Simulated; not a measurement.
# C₃H₆BN: single points with varied inputs, part 2 of 2

Gaussian basis; the settings change from run to run. The steps go on from the part before.

**7. B2PLYP/ANO-RCC-VTZP**

This run has a point charge of 2.00 e beside it, the search for lower states set to off.

Contents of in.yaml:

```yaml
crystal:
  periodic: [false, false, false]
  atoms:
    - {symbol: B, position_ang: [-1.578889, 0.692198, 1.228469]}
    - {symbol: C, position_ang: [-0.298433, -0.170646, 1.058497]}
    - {symbol: N, position_ang: [0.750792, 0.400340, 0.240825]}
    - {symbol: C, position_ang: [1.070572, -0.011013, -0.852044]}
    - {symbol: C, position_ang: [1.474347, -0.393202, -2.036581]}
    - {symbol: H, position_ang: [-2.469911, 0.232977, 1.881487]}
    - {symbol: H, position_ang: [-1.683886, 1.779627, 0.747811]}
    - {symbol: H, position_ang: [-0.581059, -1.184890, 0.734167]}
    - {symbol: H, position_ang: [0.091359, -0.301681, 2.080748]}
    - {symbol: H, position_ang: [1.011299, 0.008190, -2.927940]}
    - {symbol: H, position_ang: [2.279310, -1.109002, -2.134840]}
basis:
  gaussian: {orbitals: ANO-RCC-VTZP, point_charges: [{charge: 2.00, position_ang: [6.393, -0.366, 0.007]}]}
hamiltonian: {xc: {name: B2PLYP}}
scf: {lower_state_search: off}
output: {forces: true}
```

Command:

```console
dft run in.yaml --threads 2 --pin off --events-out ev --progress --plain --max-ram 4352MiB
```

Log, shortened:

```text
Functional definition: B2PLYP
  name "B2PLYP"
  cite "Grimme, J. Chem. Phys. 124, 034108 (2006) doi:10.1063/1.2148954"
  cite "Becke, Phys. Rev. A 38, 3098 (1988) doi:10.1103/PhysRevA.38.3098"
  cite "Lee, Yang & Parr, Phys. Rev. B 37, 785 (1988) doi:10.1103/PhysRevB.37.785"
[...]
1359 factors; integrals over basis functions are off by at most 9.7e-4 eV
[...]
mean field -5365.68357410 eV, -197.1852343572 hartree, gradient 3.6e-6 eV, S^2 0.000000; 0 other end points of the search recorded, 0 dependent functions left out
5 core orbitals not correlated: weight in the atoms' cores, before any rotation towards them, 1.000 or more for the frozen orbitals, at most 0.000 for the correlated occupied ones
reference -5365.68378688 eV, -197.1852421768 hartree; 13, 13 occupied and 216, 216 virtual orbitals, 1359 factors
second order -26.16667935 eV of doubles, -0.00000000 eV of singles
[...]
Atom 2 at     0.750792     0.400340     0.240825 Å, force     0.372352     0.077537    -0.050655 eV/Å
Atom 3 at     1.070572    -0.011013    -0.852044 Å, force    -0.010576     0.075220     0.181610 eV/Å
Atom 4 at     1.474347    -0.393202    -2.036581 Å, force     0.364098     0.084937    -0.464547 eV/Å
Atom 5 at    -2.469911     0.232977     1.881487 Å, force     0.233804     0.065733    -0.138295 eV/Å
Atom 6 at    -1.683886     1.779627     0.747811 Å, force     0.063342    -0.198543     0.073106 eV/Å
Atom 7 at    -0.581059    -1.184890     0.734167 Å, force     0.062253     0.180210    -0.025494 eV/Å
Atom 8 at     0.091359    -0.301681     2.080748 Å, force    -0.056674     0.065682    -0.142981 eV/Å
Atom 9 at     1.011299     0.008190    -2.927940 Å, force     0.081246    -0.096682     0.056759 eV/Å
Atom 10 at     2.279310    -1.109002    -2.134840 Å, force    -0.187995    -0.105925    -0.061670 eV/Å
Dipole moment:    -0.562927    -0.183886     0.164012 e Å
Checks for a lower state left out: starts, cluster_reference, orbital_swaps, neighbouring_geometries, increment
```

It took 42 s on 2 threads of Arm Neoverse V2, shared host; peak memory 0.89 GiB.

Largest force 0.800 eV/Å, dipole 2.95 D.

**8. PBEsol/def2-SVP**

Options: atoms shaken by 0.03 Å, D4 dispersion.

Contents of in.yaml:

```yaml
crystal:
  periodic: [false, false, false]
  atoms:
    - {symbol: B, position_ang: [-1.561131, 0.676649, 1.234479]}
    - {symbol: C, position_ang: [-0.319998, -0.211006, 1.055865]}
    - {symbol: N, position_ang: [0.824735, 0.447172, 0.257695]}
    - {symbol: C, position_ang: [1.049156, -0.054465, -0.873084]}
    - {symbol: C, position_ang: [1.417906, -0.361149, -2.068750]}
    - {symbol: H, position_ang: [-2.501444, 0.212681, 1.899334]}
    - {symbol: H, position_ang: [-1.667814, 1.754163, 0.718257]}
    - {symbol: H, position_ang: [-0.580084, -1.147328, 0.718624]}
    - {symbol: H, position_ang: [0.061065, -0.280826, 2.089023]}
    - {symbol: H, position_ang: [1.028469, -0.012779, -2.956264]}
    - {symbol: H, position_ang: [2.338947, -1.074529, -2.187129]}
basis:
  gaussian: {orbitals: def2-SVP}
hamiltonian: {xc: {name: PBEsol}, dispersion: d4}
output: {forces: true}
```

Launched as before.

Log, shortened:

```text
Functional definition: PBEsol
  name "PBEsol"
  cite "Perdew et al., Phys. Rev. Lett. 100, 136406 (2008) doi:10.1103/PhysRevLett.100.136406"
  cite "Perdew, Burke & Ernzerhof, Phys. Rev. Lett. 77, 3865 (1996) doi:10.1103/PhysRevLett.77.3865"
  parent pbesol
[...]
1148 factors; their error is unknown
[...]
mean field -5337.75403421 eV, -196.1588426975 hartree, gradient 1.2e-5 eV, S^2 0.000000; 0 other end points of the search recorded, 0 dependent functions left out
[...]
reference -5337.75407190 eV, -196.1588440825 hartree; 18, 18 occupied and 82, 82 virtual orbitals, 1148 factors
Total energy: -5337.81560509 eV, -196.1611053857 hartree
Atom 0 at    -1.561131     0.676649     1.234479 Å, force    -0.751799    -0.368957     0.173186 eV/Å
Atom 1 at    -0.319998    -0.211006     1.055865 Å, force     2.310140     4.178958     0.141184 eV/Å
Atom 2 at     0.824735     0.447172     0.257695 Å, force    -1.471791    -1.952969    -0.790049 eV/Å
Atom 3 at     1.049156    -0.054465    -0.873084 Å, force    -0.528982     2.007562     3.062595 eV/Å
Atom 4 at     1.417906    -0.361149    -2.068750 Å, force     3.509945    -3.019495     0.321407 eV/Å
Atom 5 at    -2.501444     0.212681     1.899334 Å, force     0.319603     0.174958    -0.172063 eV/Å
Atom 6 at    -1.667814     1.754163     0.718257 Å, force    -0.015001     0.475642    -0.060780 eV/Å
Atom 7 at    -0.580084    -1.147328     0.718624 Å, force    -0.685174    -3.242596    -1.005114 eV/Å
Atom 8 at     0.061065    -0.280826     2.089023 Å, force     0.110030    -0.342959     0.551229 eV/Å
Atom 9 at     1.028469    -0.012779    -2.956264 Å, force    -1.364162     1.151717    -2.425643 eV/Å
Atom 10 at     2.338947    -1.074529    -2.187129 Å, force    -1.432810     0.938140     0.204046 eV/Å
Dipole moment:    -0.101560    -0.286461     0.009930 e Å
```

Run time: 1.3 s. Hardware: 2 threads of Arm Neoverse V2, shared host.

Largest force 4.777 eV/Å, dipole 1.46 D.

**9. wB97X-V/def2-SVP**

Set apart from the defaults: relativity set to none.

Contents of in.yaml:

```yaml
crystal:
  periodic: [false, false, false]
  atoms:
    - {symbol: B, position_ang: [-1.578889, 0.692198, 1.228469]}
    - {symbol: C, position_ang: [-0.298433, -0.170646, 1.058497]}
    - {symbol: N, position_ang: [0.750792, 0.400340, 0.240825]}
    - {symbol: C, position_ang: [1.070572, -0.011013, -0.852044]}
    - {symbol: C, position_ang: [1.474347, -0.393202, -2.036581]}
    - {symbol: H, position_ang: [-2.469911, 0.232977, 1.881487]}
    - {symbol: H, position_ang: [-1.683886, 1.779627, 0.747811]}
    - {symbol: H, position_ang: [-0.581059, -1.184890, 0.734167]}
    - {symbol: H, position_ang: [0.091359, -0.301681, 2.080748]}
    - {symbol: H, position_ang: [1.011299, 0.008190, -2.927940]}
    - {symbol: H, position_ang: [2.279310, -1.109002, -2.134840]}
basis:
  gaussian: {orbitals: def2-SVP}
hamiltonian: {xc: {name: wB97X-V}, pseudopotentials: {relativity: none}}
output: {forces: true}
```

Launched as before.

Log, shortened:

```text
Functional definition: wB97X-V
  name "wB97X-V"
  cite "Mardirossian & Head-Gordon, Phys. Chem. Chem. Phys. 16, 9904 (2014) doi:10.1039/C3CP54374A"
  cite "Becke, J. Chem. Phys. 107, 8554 (1997) doi:10.1063/1.475007"
  cite "Vydrov & Van Voorhis, J. Chem. Phys. 133, 244103 (2010) doi:10.1063/1.3521275"
[...]
      + integral(e_c_pw_opposite_spin*poly(b97_u_opposite, cos0, cos1)) + vv10(b, c)
1034 factors; integrals over basis functions are off by at most 1.1e-3 eV
286 factors; integrals over basis functions are off by at most 1.3e-5 eV
[...]
mean field -5367.11507015 eV, -197.2378408668 hartree, gradient 2.6e-5 eV, S^2 0.000000; 0 other end points of the search recorded, 0 dependent functions left out
[...]
reference -5367.11506835 eV, -197.2378408008 hartree; 18, 18 occupied and 82, 82 virtual orbitals, 1034 factors
Total energy: -5367.11506835 eV, -197.2378408008 hartree
[...]
Atom 1 at    -0.298433    -0.170646     1.058497 Å, force     0.192887    -0.013002    -0.061458 eV/Å
Atom 2 at     0.750792     0.400340     0.240825 Å, force    -0.121697     0.354661     0.614807 eV/Å
Atom 3 at     1.070572    -0.011013    -0.852044 Å, force     0.087743     0.024205    -0.115995 eV/Å
Atom 4 at     1.474347    -0.393202    -2.036581 Å, force     0.089995    -0.139907    -0.327312 eV/Å
Atom 5 at    -2.469911     0.232977     1.881487 Å, force    -0.269879    -0.120758     0.183427 eV/Å
Atom 6 at    -1.683886     1.779627     0.747811 Å, force    -0.033404     0.326599    -0.143528 eV/Å
Atom 7 at    -0.581059    -1.184890     0.734167 Å, force    -0.109188    -0.280331    -0.073546 eV/Å
Atom 8 at     0.091359    -0.301681     2.080748 Å, force     0.053160    -0.029271     0.275237 eV/Å
Atom 9 at     1.011299     0.008190    -2.927940 Å, force    -0.188981     0.159820    -0.342865 eV/Å
Atom 10 at     2.279310    -1.109002    -2.134840 Å, force     0.314073    -0.283093    -0.030463 eV/Å
Dipole moment:    -0.160706    -0.250650     0.083715 e Å
```

Wall time 6.5 s (2 threads of Arm Neoverse V2, shared host).

Largest force 0.720 eV/Å, dipole 1.49 D.

**10. RPBE/cc-pVTZ-DK**

This run has atoms shaken by 0.08 Å, D3(BJ) dispersion.

Contents of in.yaml:

```yaml
crystal:
  periodic: [false, false, false]
  atoms:
    - {symbol: B, position_ang: [-1.637548, 0.707617, 1.188704]}
    - {symbol: C, position_ang: [-0.329987, -0.088358, 1.117359]}
    - {symbol: N, position_ang: [0.784151, 0.491856, 0.201426]}
    - {symbol: C, position_ang: [0.988172, 0.073031, -0.806303]}
    - {symbol: C, position_ang: [1.469938, -0.396501, -1.998426]}
    - {symbol: H, position_ang: [-2.393809, 0.258775, 1.928162]}
    - {symbol: H, position_ang: [-1.807735, 1.667622, 0.854618]}
    - {symbol: H, position_ang: [-0.620534, -1.151372, 0.631864]}
    - {symbol: H, position_ang: [0.053775, -0.349939, 2.068255]}
    - {symbol: H, position_ang: [1.106675, -0.033947, -2.778838]}
    - {symbol: H, position_ang: [2.419114, -1.086873, -2.019196]}
basis:
  gaussian: {orbitals: cc-pVTZ-DK}
hamiltonian: {xc: {name: RPBE}, dispersion: d3bj}
```

Same command.

Log:

```text
Functional definition: RPBE
  name "RPBE"
  cite "Hammer, Hansen & Nørskov, Phys. Rev. B 59, 7413 (1999) doi:10.1103/PhysRevB.59.7413"
  cite "Perdew, Burke & Ernzerhof, Phys. Rev. Lett. 77, 3865 (1996) doi:10.1103/PhysRevLett.77.3865"
  parameter kappa = 0.804
  parameter beta = 0.06672455060314922
  exchange = rpbe_x(kappa = kappa, mu = beta*pi^2/3)
  correlation = pbe_c(beta = beta)
1246 factors; their error is unknown
mean field evaluation 1: about -5363.8187 eV, gradient 6.9e1 eV
mean field evaluation 2: about -5329.5472 eV, gradient 1.0e2 eV
mean field evaluation 4: about -5374.5290 eV, gradient 1.5e1 eV
mean field evaluation 8: about -5375.1731 eV, gradient 1.0e0 eV
mean field evaluation 16: about -5375.1456 eV, gradient 5.5e-4 eV
mean field -5375.14561797 eV, -197.5329580557 hartree, gradient 3.0e-5 eV, S^2 0.000000; 0 other end points of the search recorded, 0 dependent functions left out
reference -5375.14565990 eV, -197.5329595968 hartree; 18, 18 occupied and 216, 216 virtual orbitals, 1246 factors
Total energy: -5376.13725362 eV, -197.5693999937 hartree
Relativity: scalar
```

Wall time 2.7 s (2 threads of Arm Neoverse V2, shared host).

**11. All runs side by side**

| level | charge | multiplicity | geometry | functions | energy (eV) | time |
| --- | --- | --- | --- | --- | --- | --- |
| PBE/def2-mTZVP | 1 | 2 | relaxed | 113 | -5358.539 | 3.2 s |
| PBEsol/x2c-TZVPPall | 0 | 1 | relaxed | 239 | -5346.440 | 2.8 s |
| RPBE/6-31++G** | 0 | 1 | shaken | 131 | -5374.150 | 2.2 s |
| B3LYP/def2-SVPD | 0 | 1 | shaken | 148 | -5368.852 | 2.1 s |
| wB97X-V/6-31G* | 1 | 2 | shaken | 87 | -5360.011 | 9 s |
| B2PLYP/ANO-RCC-VTZP | 0 | 1 | relaxed, point charge | 234 | -5372.749 | 42 s |
| PBEsol/def2-SVP | 0 | 1 | shaken | 100 | -5337.816 | 1.3 s |
| wB97X-V/def2-SVP | 0 | 1 | relaxed | 100 | -5367.115 | 6.5 s |
| RPBE/cc-pVTZ-DK | 0 | 1 | shaken | 234 | -5376.137 | 2.7 s |

**12. Outcome**

What follows sums up all 2 parts.

| quantity | value |
| --- | --- |
| runs | 9 |
| quickest | PBEsol/def2-SVP, 1.3 s |
| slowest | B2PLYP/ANO-RCC-VTZP, 42 s |
| spread of total energies, same state and geometry | 20.7 eV |
| dipole, same state and geometry | 1.37 to 1.49 D |

Run time spans a factor of 32, from PBEsol/def2-SVP to B2PLYP/ANO-RCC-VTZP. The jobs differ in tasks and options as well as level. Total energies at one charge and spin differ by 21 eV between levels, so only differences within one level mean anything. At the PBE0-D4/def2-TZVP geometry and in the same state, runs without warnings or point charges leave forces up to 0.73 eV/Å (PBEsol/x2c-TZVPPall), against 9.7 eV/Å where the atoms were moved.
